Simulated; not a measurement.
# GaAsH (doublet): SPW92, PBE, r2SCAN, PBE0, B3LYP, wB97M-V, B2PLYP over vertical spin and charge gaps, cc-pVDZ, part 2 of 3

Gaussian basis; cc-pVDZ, all electrons in the functionals, frozen cores in the correlation of double hybrids and RPA. The steps go on from the part before.

### 13 PBE0, charge 0, quartet

in.yaml reads:

```yaml
crystal:
  periodic: [false, false, false]
  atoms:
    - {symbol: Ga, position_ang: [0.000000, -0.483232, 1.643709]}
    - {symbol: As, position_ang: [0.000000, -0.521737, -0.911101]}
    - {symbol: H, position_ang: [0.000000, 1.004969, -0.732608]}
basis:
  gaussian: {orbitals: cc-pVDZ}
magnetization: {spin_polarized: true, initial_magnetization: 3}
hamiltonian: {xc: {name: PBE0}}
output: {forces: true, orbitals: {seedname: orbitals}}
```

On the command line:

```console
dft run in.yaml --threads 1 --pin off --events-out ev --progress --plain --max-ram 4096MiB --backend cpu
```

What it wrote:

```text
Functional definition: PBE0
  name "PBE0"
  cite "Adamo & Barone, J. Chem. Phys. 110, 6158 (1999) doi:10.1063/1.478522"
  cite "Perdew, Burke & Ernzerhof, Phys. Rev. Lett. 77, 3865 (1996) doi:10.1103/PhysRevLett.77.3865"
  parent pbe
  parameter a = 0.25
  parameter kappa = 0.804
  parameter beta = 0.06672455060314922
  exchange = (1 - a)*pbe_x(kappa = kappa, mu = beta*pi^2/3) + a*exact_x
  correlation = pbe_c(beta = beta)
694 factors; integrals over basis functions are off by at most 1.3e-3 eV
mean field evaluation 1: about -113216.8893 eV, gradient 4.4e0 eV
mean field evaluation 2: about -113217.0503 eV, gradient 2.2e0 eV
mean field evaluation 4: about -113217.0937 eV, gradient 6.1e-1 eV
mean field evaluation 8: about -113217.1126 eV, gradient 3.7e-2 eV
mean field evaluation 16: about -113217.1126 eV, gradient 6.5e-5 eV
mean field evaluation 32: about -113217.1126 eV, gradient 1.5e-6 eV
mean field -113217.11264908 eV, -4160.6521485385 hartree, gradient 1.5e-6 eV, S^2 3.760226; 1 other end points of the search recorded, 0 dependent functions left out
the calculation of the forces begins
reference -113217.11267269 eV, -4160.6521494059 hartree; 34, 31 occupied and 25, 28 virtual orbitals, 694 factors
Total energy: -113217.11267269 eV, -4160.6521494059 hartree
Atom 0 at     0.000000    -0.483232     1.643709 Å, force     0.000000    -0.242674     0.338441 eV/Å
Atom 1 at     0.000000    -0.521737    -0.911101 Å, force    -0.000000     0.248007     0.076813 eV/Å
Atom 2 at     0.000000     1.004969    -0.732608 Å, force    -0.000000    -0.005333    -0.415254 eV/Å
Dipole moment:    -0.000000     0.092641    -0.216024 e Å
```

It took 5.5 s on 1 thread of AMD EPYC 7R13, shared host.

From the report: ⟨S²⟩ of the determinant 3.760 (pure quartet: 3.75).

From charge 0, doublet: +1.822 eV.

### 14 PBE0, charge 1, singlet

in.yaml: that of step 13 with these lines changed.

```diff
@@ -8,3 +8,4 @@
   gaussian: {orbitals: cc-pVDZ}
-magnetization: {spin_polarized: true, initial_magnetization: 3}
+total_charge: 1
+magnetization: {spin_polarized: true, initial_magnetization: 0}
 hamiltonian: {xc: {name: PBE0}}
```

Launched as before.

What it wrote:

```text
Functional definition: PBE0
  name "PBE0"
  cite "Adamo & Barone, J. Chem. Phys. 110, 6158 (1999) doi:10.1063/1.478522"
  cite "Perdew, Burke & Ernzerhof, Phys. Rev. Lett. 77, 3865 (1996) doi:10.1103/PhysRevLett.77.3865"
  parent pbe
  parameter a = 0.25
  parameter kappa = 0.804
  parameter beta = 0.06672455060314922
  exchange = (1 - a)*pbe_x(kappa = kappa, mu = beta*pi^2/3) + a*exact_x
  correlation = pbe_c(beta = beta)
694 factors; integrals over basis functions are off by at most 1.3e-3 eV
mean field evaluation 1: about -113204.1471 eV, gradient 2.3e1 eV
mean field evaluation 2: about -113155.4647 eV, gradient 6.9e1 eV
mean field evaluation 4: about -113209.9890 eV, gradient 3.3e0 eV
mean field evaluation 8: about -113210.1450 eV, gradient 5.7e-2 eV
mean field evaluation 16: about -113210.2196 eV, gradient 1.5e0 eV
mean field evaluation 32: about -113211.2394 eV, gradient 4.5e-3 eV
mean field evaluation 64: about -113210.0373 eV, gradient 1.1e-5 eV
mean field -113211.23939873 eV, -4160.4363105690 hartree, gradient 1.0e-5 eV, S^2 1.014176; 6 other end points of the search recorded, 0 dependent functions left out
the calculation of the forces begins
reference -113211.23942238 eV, -4160.4363114383 hartree; 32, 32 occupied and 27, 27 virtual orbitals, 694 factors
Total energy: -113211.23942238 eV, -4160.4363114383 hartree
Atom 0 at     0.000000    -0.483232     1.643709 Å, force     0.000000    -0.020920     0.183816 eV/Å
Atom 1 at     0.000000    -0.521737    -0.911101 Å, force     0.000000    -0.059942    -0.153626 eV/Å
Atom 2 at     0.000000     1.004969    -0.732608 Å, force     0.000000     0.080862    -0.030190 eV/Å
Dipole moment:    -0.000000     0.078468     0.499733 e Å
```

Wall time 12 s (1 thread of AMD EPYC 7R13, shared host).

From the report: ⟨S²⟩ of the determinant 1.014 (pure singlet: 0.00). The determinant is far from a pure spin state, so its energy mixes those of several spin states (harmless only where they are near-degenerate, as at dissociation).

From charge 0, doublet: +7.696 eV.

### 15 PBE0, charge 1, triplet

in.yaml: that of step 14 with these lines changed.

```diff
@@ -9,3 +9,3 @@
 total_charge: 1
-magnetization: {spin_polarized: true, initial_magnetization: 0}
+magnetization: {spin_polarized: true, initial_magnetization: 2}
 hamiltonian: {xc: {name: PBE0}}
```

Same command.

What it wrote:

```text
Functional definition: PBE0
  name "PBE0"
  cite "Adamo & Barone, J. Chem. Phys. 110, 6158 (1999) doi:10.1063/1.478522"
  cite "Perdew, Burke & Ernzerhof, Phys. Rev. Lett. 77, 3865 (1996) doi:10.1103/PhysRevLett.77.3865"
  parent pbe
  parameter a = 0.25
  parameter kappa = 0.804
  parameter beta = 0.06672455060314922
  exchange = (1 - a)*pbe_x(kappa = kappa, mu = beta*pi^2/3) + a*exact_x
  correlation = pbe_c(beta = beta)
694 factors; integrals over basis functions are off by at most 1.3e-3 eV
mean field evaluation 1: about -113209.1172 eV, gradient 1.5e1 eV
mean field evaluation 2: about -113206.9554 eV, gradient 2.2e1 eV
mean field evaluation 4: about -113211.4582 eV, gradient 1.0e0 eV
mean field evaluation 8: about -113211.4814 eV, gradient 2.1e-2 eV
mean field evaluation 16: about -113211.4814 eV, gradient 3.3e-5 eV
mean field -113211.48142636 eV, -4160.4452049204 hartree, gradient 1.5e-5 eV, S^2 2.011446; 0 other end points of the search recorded, 0 dependent functions left out
the calculation of the forces begins
reference -113211.48145087 eV, -4160.4452058213 hartree; 33, 31 occupied and 26, 28 virtual orbitals, 694 factors
Total energy: -113211.48145087 eV, -4160.4452058213 hartree
Atom 0 at     0.000000    -0.483232     1.643709 Å, force    -0.000000    -0.016479     0.363059 eV/Å
Atom 1 at     0.000000    -0.521737    -0.911101 Å, force    -0.000000    -0.059954    -0.335261 eV/Å
Atom 2 at     0.000000     1.004969    -0.732608 Å, force     0.000000     0.076434    -0.027798 eV/Å
Dipole moment:    -0.000000     0.078399     0.495057 e Å
```

Wall time 3 s (1 thread of AMD EPYC 7R13, shared host).

From the report: ⟨S²⟩ of the determinant 2.011 (pure triplet: 2.00).

From charge 0, doublet: +7.454 eV.

### 16 B3LYP, charge 0, doublet

in.yaml reads:

```yaml
crystal:
  periodic: [false, false, false]
  atoms:
    - {symbol: Ga, position_ang: [0.000000, -0.483232, 1.643709]}
    - {symbol: As, position_ang: [0.000000, -0.521737, -0.911101]}
    - {symbol: H, position_ang: [0.000000, 1.004969, -0.732608]}
basis:
  gaussian: {orbitals: cc-pVDZ}
magnetization: {spin_polarized: true, initial_magnetization: 1}
hamiltonian: {xc: {name: B3LYP}}
```

Launched as before.

What it wrote (excerpt; [...] marks lines left out):

```text
Functional definition: B3LYP
  name "B3LYP"
  cite "Stephens, Devlin, Chabalowski & Frisch, J. Phys. Chem. 98, 11623 (1994) doi:10.1021/j100096a001"
  cite "Becke, Phys. Rev. A 38, 3098 (1988) doi:10.1103/PhysRevA.38.3098"
  cite "Lee, Yang & Parr, Phys. Rev. B 37, 785 (1988) doi:10.1103/PhysRevB.37.785"
  cite "Vosko, Wilk & Nusair, Can. J. Phys. 58, 1200 (1980) doi:10.1139/p80-159"
[...]
694 factors; integrals over basis functions are off by at most 1.3e-3 eV
[...]
mean field -113235.86855737 eV, -4161.3414154549 hartree, gradient 3.6e-6 eV, S^2 0.752543; 4 other end points of the search recorded, 0 dependent functions left out
reference -113235.86874518 eV, -4161.3414223568 hartree; 33, 32 occupied and 26, 27 virtual orbitals, 694 factors
Total energy: -113235.86874518 eV, -4161.3414223568 hartree
```

Wall time 7.5 s (1 thread of AMD EPYC 7R13, shared host).

From the report: ⟨S²⟩ of the determinant 0.753 (pure doublet: 0.75).

### 17 B3LYP, charge 0, quartet

in.yaml: that of step 16 with these lines changed.

```diff
@@ -8,3 +8,3 @@
   gaussian: {orbitals: cc-pVDZ}
-magnetization: {spin_polarized: true, initial_magnetization: 1}
+magnetization: {spin_polarized: true, initial_magnetization: 3}
 hamiltonian: {xc: {name: B3LYP}}
```

The command is unchanged.

What it wrote (excerpt; [...] marks lines left out):

```text
Functional definition: B3LYP
  name "B3LYP"
  cite "Stephens, Devlin, Chabalowski & Frisch, J. Phys. Chem. 98, 11623 (1994) doi:10.1021/j100096a001"
  cite "Becke, Phys. Rev. A 38, 3098 (1988) doi:10.1103/PhysRevA.38.3098"
  cite "Lee, Yang & Parr, Phys. Rev. B 37, 785 (1988) doi:10.1103/PhysRevB.37.785"
  cite "Vosko, Wilk & Nusair, Can. J. Phys. 58, 1200 (1980) doi:10.1139/p80-159"
[...]
694 factors; integrals over basis functions are off by at most 1.3e-3 eV
[...]
mean field -113233.89276909 eV, -4161.2688065747 hartree, gradient 6.7e-6 eV, S^2 3.756457; 4 other end points of the search recorded, 0 dependent functions left out
reference -113233.89295711 eV, -4161.2688134844 hartree; 34, 31 occupied and 25, 28 virtual orbitals, 694 factors
Total energy: -113233.89295711 eV, -4161.2688134844 hartree
```

It took 6.5 s on 1 thread of AMD EPYC 7R13, shared host.

From the report: ⟨S²⟩ of the determinant 3.756 (pure quartet: 3.75).

From charge 0, doublet: +1.976 eV.

### 18 B3LYP, charge 1, singlet

in.yaml: that of step 17 with these lines changed.

```diff
@@ -8,3 +8,4 @@
   gaussian: {orbitals: cc-pVDZ}
-magnetization: {spin_polarized: true, initial_magnetization: 3}
+total_charge: 1
+magnetization: {spin_polarized: true, initial_magnetization: 0}
 hamiltonian: {xc: {name: B3LYP}}
```

Same command.

What it wrote (excerpt; [...] marks lines left out):

```text
Functional definition: B3LYP
  name "B3LYP"
  cite "Stephens, Devlin, Chabalowski & Frisch, J. Phys. Chem. 98, 11623 (1994) doi:10.1021/j100096a001"
  cite "Becke, Phys. Rev. A 38, 3098 (1988) doi:10.1103/PhysRevA.38.3098"
  cite "Lee, Yang & Parr, Phys. Rev. B 37, 785 (1988) doi:10.1103/PhysRevB.37.785"
  cite "Vosko, Wilk & Nusair, Can. J. Phys. 58, 1200 (1980) doi:10.1139/p80-159"
[...]
694 factors; integrals over basis functions are off by at most 1.3e-3 eV
[...]
mean field -113228.15412922 eV, -4161.0579154495 hartree, gradient 3.5e-6 eV, S^2 1.008992; 5 other end points of the search recorded, 0 dependent functions left out
reference -113228.15432324 eV, -4161.0579225794 hartree; 32, 32 occupied and 27, 27 virtual orbitals, 694 factors
Total energy: -113228.15432324 eV, -4161.0579225794 hartree
```

Run time: 10 s. Hardware: 1 thread of AMD EPYC 7R13, shared host.

From the report: ⟨S²⟩ of the determinant 1.009 (pure singlet: 0.00). The determinant is far from a pure spin state, so its energy mixes those of several spin states (harmless only where they are near-degenerate, as at dissociation).

From charge 0, doublet: +7.714 eV.

### 19 B3LYP, charge 1, triplet

in.yaml: that of step 18 with these lines changed.

```diff
@@ -9,3 +9,3 @@
 total_charge: 1
-magnetization: {spin_polarized: true, initial_magnetization: 0}
+magnetization: {spin_polarized: true, initial_magnetization: 2}
 hamiltonian: {xc: {name: B3LYP}}
```

The command is unchanged.

What it wrote (excerpt; [...] marks lines left out):

```text
Functional definition: B3LYP
  name "B3LYP"
  cite "Stephens, Devlin, Chabalowski & Frisch, J. Phys. Chem. 98, 11623 (1994) doi:10.1021/j100096a001"
  cite "Becke, Phys. Rev. A 38, 3098 (1988) doi:10.1103/PhysRevA.38.3098"
  cite "Lee, Yang & Parr, Phys. Rev. B 37, 785 (1988) doi:10.1103/PhysRevB.37.785"
  cite "Vosko, Wilk & Nusair, Can. J. Phys. 58, 1200 (1980) doi:10.1139/p80-159"
[...]
694 factors; integrals over basis functions are off by at most 1.3e-3 eV
[...]
mean field -113228.35650920 eV, -4161.0653527763 hartree, gradient 3.6e-5 eV, S^2 2.007118; 0 other end points of the search recorded, 0 dependent functions left out
reference -113228.35670396 eV, -4161.0653599337 hartree; 33, 31 occupied and 26, 28 virtual orbitals, 694 factors
Total energy: -113228.35670396 eV, -4161.0653599337 hartree
```

Run time: 2.4 s. Hardware: 1 thread of AMD EPYC 7R13, shared host.

From the report: ⟨S²⟩ of the determinant 2.007 (pure triplet: 2.00).

From charge 0, doublet: +7.512 eV.

### 20 wB97M-V, charge 0, doublet

in.yaml: that of step 19 with these lines changed.

```diff
@@ -8,4 +8,4 @@
   gaussian: {orbitals: cc-pVDZ}
-total_charge: 1
-magnetization: {spin_polarized: true, initial_magnetization: 2}
-hamiltonian: {xc: {name: B3LYP}}
+magnetization: {spin_polarized: true, initial_magnetization: 1}
+hamiltonian: {xc: {name: wB97M-V}}
+output: {forces: true, orbitals: {seedname: orbitals}}
```

Launched as before.

What it wrote:

```text
Functional definition: wB97M-V
  name "wB97M-V"
  cite "Mardirossian & Head-Gordon, J. Chem. Phys. 144, 214110 (2016) doi:10.1063/1.4952647"
  cite "Becke, J. Chem. Phys. 107, 8554 (1997) doi:10.1063/1.475007"
  cite "Vydrov & Van Voorhis, J. Chem. Phys. 133, 244103 (2010) doi:10.1063/1.3521275"
  # Of w^i u^j: cxij and so on, Table III.
  parameter omega = 0.3/bohr
  parameter cx = 0.15
  parameter cx01 = 1.007
  parameter cx10 = 0.259
  parameter css00 = 0.443
  parameter css04 = -1.437
  parameter css10 = -4.535
  parameter css20 = -3.390
  parameter css43 = 4.278
  parameter cos00 = 1.000
  parameter cos10 = 1.358
  parameter cos20 = 2.924
  parameter cos21 = -8.812
  parameter cos60 = -1.390
  parameter cos61 = 9.142
  parameter b = 6.0
  parameter c = 0.01
  gx(w, u) = 1 - cx + cx01*u + cx10*w
  gss(w, u) = css00 + css04*u^4 + css10*w + css20*w^2 + css43*w^4*u^3
  gos(w, u) = cos00 + cos10*w + (cos20 + cos21*u)*w^2 + (cos60 + cos61*u)*w^6
  exchange = spin_sum(e_x_unif_sr(omega)*gx(b97_w, b97_u_x)) + cx*exact_x_sr(omega) + exact_x_lr(omega)
  correlation = spin_sum(e_c_pw_mod_same_spin*gss(b97_w, b97_u_same))
      + integral(e_c_pw_mod_opposite_spin*gos(b97_w_opposite, b97_u_opposite)) + vv10(b, c)
694 factors; integrals over basis functions are off by at most 1.3e-3 eV
179 factors; integrals over basis functions are off by at most 9.5e-6 eV
mean field evaluation 1: about -113225.1891 eV, gradient 1.1e1 eV
mean field evaluation 2: about -113225.7272 eV, gradient 1.1e1 eV
mean field evaluation 4: about -113226.6389 eV, gradient 2.8e-1 eV
mean field evaluation 8: about -113226.6473 eV, gradient 3.1e-2 eV
mean field evaluation 16: about -113226.6474 eV, gradient 7.9e-4 eV
mean field evaluation 32: about -113226.9984 eV, gradient 6.2e-2 eV
mean field -113226.99850922 eV, -4161.0154471979 hartree, gradient 1.5e-5 eV, S^2 0.752730; 2 other end points of the search recorded, 0 dependent functions left out
the calculation of the forces begins
reference -113226.99854196 eV, -4161.0154484008 hartree; 33, 32 occupied and 26, 27 virtual orbitals, 694 factors
Total energy: -113226.99854196 eV, -4161.0154484008 hartree
Atom 0 at     0.000000    -0.483232     1.643709 Å, force    -0.000000    -0.000443    -0.088449 eV/Å
Atom 1 at     0.000000    -0.521737    -0.911101 Å, force    -0.000000    -0.030991     0.083284 eV/Å
Atom 2 at     0.000000     1.004969    -0.732608 Å, force     0.000000     0.031434     0.005165 eV/Å
Dipole moment:    -0.000000     0.007840     0.298995 e Å
```

It took 27 s on 1 thread of AMD EPYC 7R13, shared host; peak memory 0.34 GiB.

From the report: ⟨S²⟩ of the determinant 0.753 (pure doublet: 0.75).

### 21 wB97M-V, charge 0, quartet

in.yaml: that of step 20 with these lines changed.

```diff
@@ -8,3 +8,3 @@
   gaussian: {orbitals: cc-pVDZ}
-magnetization: {spin_polarized: true, initial_magnetization: 1}
+magnetization: {spin_polarized: true, initial_magnetization: 3}
 hamiltonian: {xc: {name: wB97M-V}}
```

Same command.

What it wrote:

```text
Functional definition: wB97M-V
  name "wB97M-V"
  cite "Mardirossian & Head-Gordon, J. Chem. Phys. 144, 214110 (2016) doi:10.1063/1.4952647"
  cite "Becke, J. Chem. Phys. 107, 8554 (1997) doi:10.1063/1.475007"
  cite "Vydrov & Van Voorhis, J. Chem. Phys. 133, 244103 (2010) doi:10.1063/1.3521275"
  # Of w^i u^j: cxij and so on, Table III.
  parameter omega = 0.3/bohr
  parameter cx = 0.15
  parameter cx01 = 1.007
  parameter cx10 = 0.259
  parameter css00 = 0.443
  parameter css04 = -1.437
  parameter css10 = -4.535
  parameter css20 = -3.390
  parameter css43 = 4.278
  parameter cos00 = 1.000
  parameter cos10 = 1.358
  parameter cos20 = 2.924
  parameter cos21 = -8.812
  parameter cos60 = -1.390
  parameter cos61 = 9.142
  parameter b = 6.0
  parameter c = 0.01
  gx(w, u) = 1 - cx + cx01*u + cx10*w
  gss(w, u) = css00 + css04*u^4 + css10*w + css20*w^2 + css43*w^4*u^3
  gos(w, u) = cos00 + cos10*w + (cos20 + cos21*u)*w^2 + (cos60 + cos61*u)*w^6
  exchange = spin_sum(e_x_unif_sr(omega)*gx(b97_w, b97_u_x)) + cx*exact_x_sr(omega) + exact_x_lr(omega)
  correlation = spin_sum(e_c_pw_mod_same_spin*gss(b97_w, b97_u_same))
      + integral(e_c_pw_mod_opposite_spin*gos(b97_w_opposite, b97_u_opposite)) + vv10(b, c)
694 factors; integrals over basis functions are off by at most 1.3e-3 eV
179 factors; integrals over basis functions are off by at most 9.5e-6 eV
mean field evaluation 1: about -113224.7950 eV, gradient 4.1e0 eV
mean field evaluation 2: about -113225.0013 eV, gradient 1.5e0 eV
mean field evaluation 4: about -113225.0425 eV, gradient 2.5e-1 eV
mean field evaluation 8: about -113225.0528 eV, gradient 5.5e-2 eV
mean field evaluation 16: about -113225.0530 eV, gradient 1.3e-4 eV
mean field evaluation 32: about -113225.0530 eV, gradient 4.5e-6 eV
mean field -113225.05298426 eV, -4160.9439504743 hartree, gradient 4.5e-6 eV, S^2 3.763204; 1 other end points of the search recorded, 0 dependent functions left out
the calculation of the forces begins
reference -113225.05301598 eV, -4160.9439516399 hartree; 34, 31 occupied and 25, 28 virtual orbitals, 694 factors
Total energy: -113225.05301598 eV, -4160.9439516399 hartree
Atom 0 at     0.000000    -0.483232     1.643709 Å, force    -0.000000    -0.237232     0.484185 eV/Å
Atom 1 at     0.000000    -0.521737    -0.911101 Å, force    -0.000000     0.348099    -0.062022 eV/Å
Atom 2 at     0.000000     1.004969    -0.732608 Å, force     0.000000    -0.110867    -0.422162 eV/Å
Dipole moment:    -0.000000     0.087375    -0.234093 e Å
```

It took 17 s on 1 thread of AMD EPYC 7R13, shared host; peak memory 0.33 GiB.

From the report: ⟨S²⟩ of the determinant 3.763 (pure quartet: 3.75).

From charge 0, doublet: +1.946 eV.

### 22 wB97M-V, charge 1, singlet

in.yaml: that of step 21 with these lines changed.

```diff
@@ -8,3 +8,4 @@
   gaussian: {orbitals: cc-pVDZ}
-magnetization: {spin_polarized: true, initial_magnetization: 3}
+total_charge: 1
+magnetization: {spin_polarized: true, initial_magnetization: 0}
 hamiltonian: {xc: {name: wB97M-V}}
```

The command is unchanged.

What it wrote:

```text
Functional definition: wB97M-V
  name "wB97M-V"
  cite "Mardirossian & Head-Gordon, J. Chem. Phys. 144, 214110 (2016) doi:10.1063/1.4952647"
  cite "Becke, J. Chem. Phys. 107, 8554 (1997) doi:10.1063/1.475007"
  cite "Vydrov & Van Voorhis, J. Chem. Phys. 133, 244103 (2010) doi:10.1063/1.3521275"
  # Of w^i u^j: cxij and so on, Table III.
  parameter omega = 0.3/bohr
  parameter cx = 0.15
  parameter cx01 = 1.007
  parameter cx10 = 0.259
  parameter css00 = 0.443
  parameter css04 = -1.437
  parameter css10 = -4.535
  parameter css20 = -3.390
  parameter css43 = 4.278
  parameter cos00 = 1.000
  parameter cos10 = 1.358
  parameter cos20 = 2.924
  parameter cos21 = -8.812
  parameter cos60 = -1.390
  parameter cos61 = 9.142
  parameter b = 6.0
  parameter c = 0.01
  gx(w, u) = 1 - cx + cx01*u + cx10*w
  gss(w, u) = css00 + css04*u^4 + css10*w + css20*w^2 + css43*w^4*u^3
  gos(w, u) = cos00 + cos10*w + (cos20 + cos21*u)*w^2 + (cos60 + cos61*u)*w^6
  exchange = spin_sum(e_x_unif_sr(omega)*gx(b97_w, b97_u_x)) + cx*exact_x_sr(omega) + exact_x_lr(omega)
  correlation = spin_sum(e_c_pw_mod_same_spin*gss(b97_w, b97_u_same))
      + integral(e_c_pw_mod_opposite_spin*gos(b97_w_opposite, b97_u_opposite)) + vv10(b, c)
694 factors; integrals over basis functions are off by at most 1.3e-3 eV
179 factors; integrals over basis functions are off by at most 9.5e-6 eV
mean field evaluation 1: about -113215.0409 eV, gradient 1.6e1 eV
mean field evaluation 2: about -113215.5345 eV, gradient 1.8e1 eV
mean field evaluation 4: about -113218.1846 eV, gradient 4.4e-1 eV
mean field evaluation 8: about -113218.1972 eV, gradient 7.9e-2 eV
mean field evaluation 16: about -113218.1975 eV, gradient 7.8e-5 eV
mean field evaluation 32: about -113219.3180 eV, gradient 2.1e-1 eV
mean field evaluation 64: about -113218.9436 eV, gradient 4.8e0 eV
mean field -113219.32229969 eV, -4160.7333517005 hartree, gradient 1.7e-5 eV, S^2 1.015630; 5 other end points of the search recorded, 0 dependent functions left out
the calculation of the forces begins
reference -113219.32233453 eV, -4160.7333529810 hartree; 32, 32 occupied and 27, 27 virtual orbitals, 694 factors
Total energy: -113219.32233453 eV, -4160.7333529810 hartree
Atom 0 at     0.000000    -0.483232     1.643709 Å, force    -0.000000    -0.007788     0.295466 eV/Å
Atom 1 at     0.000000    -0.521737    -0.911101 Å, force    -0.000000     0.036603    -0.271611 eV/Å
Atom 2 at     0.000000     1.004969    -0.732608 Å, force     0.000000    -0.028815    -0.023854 eV/Å
Dipole moment:    -0.000000     0.072284     0.491264 e Å
```

Wall time 34 s (1 thread of AMD EPYC 7R13, shared host); peak memory 0.33 GiB.

From the report: ⟨S²⟩ of the determinant 1.016 (pure singlet: 0.00). The determinant is far from a pure spin state, so its energy mixes those of several spin states (harmless only where they are near-degenerate, as at dissociation).

From charge 0, doublet: +7.676 eV.

(Continued in part 3 of 3.)
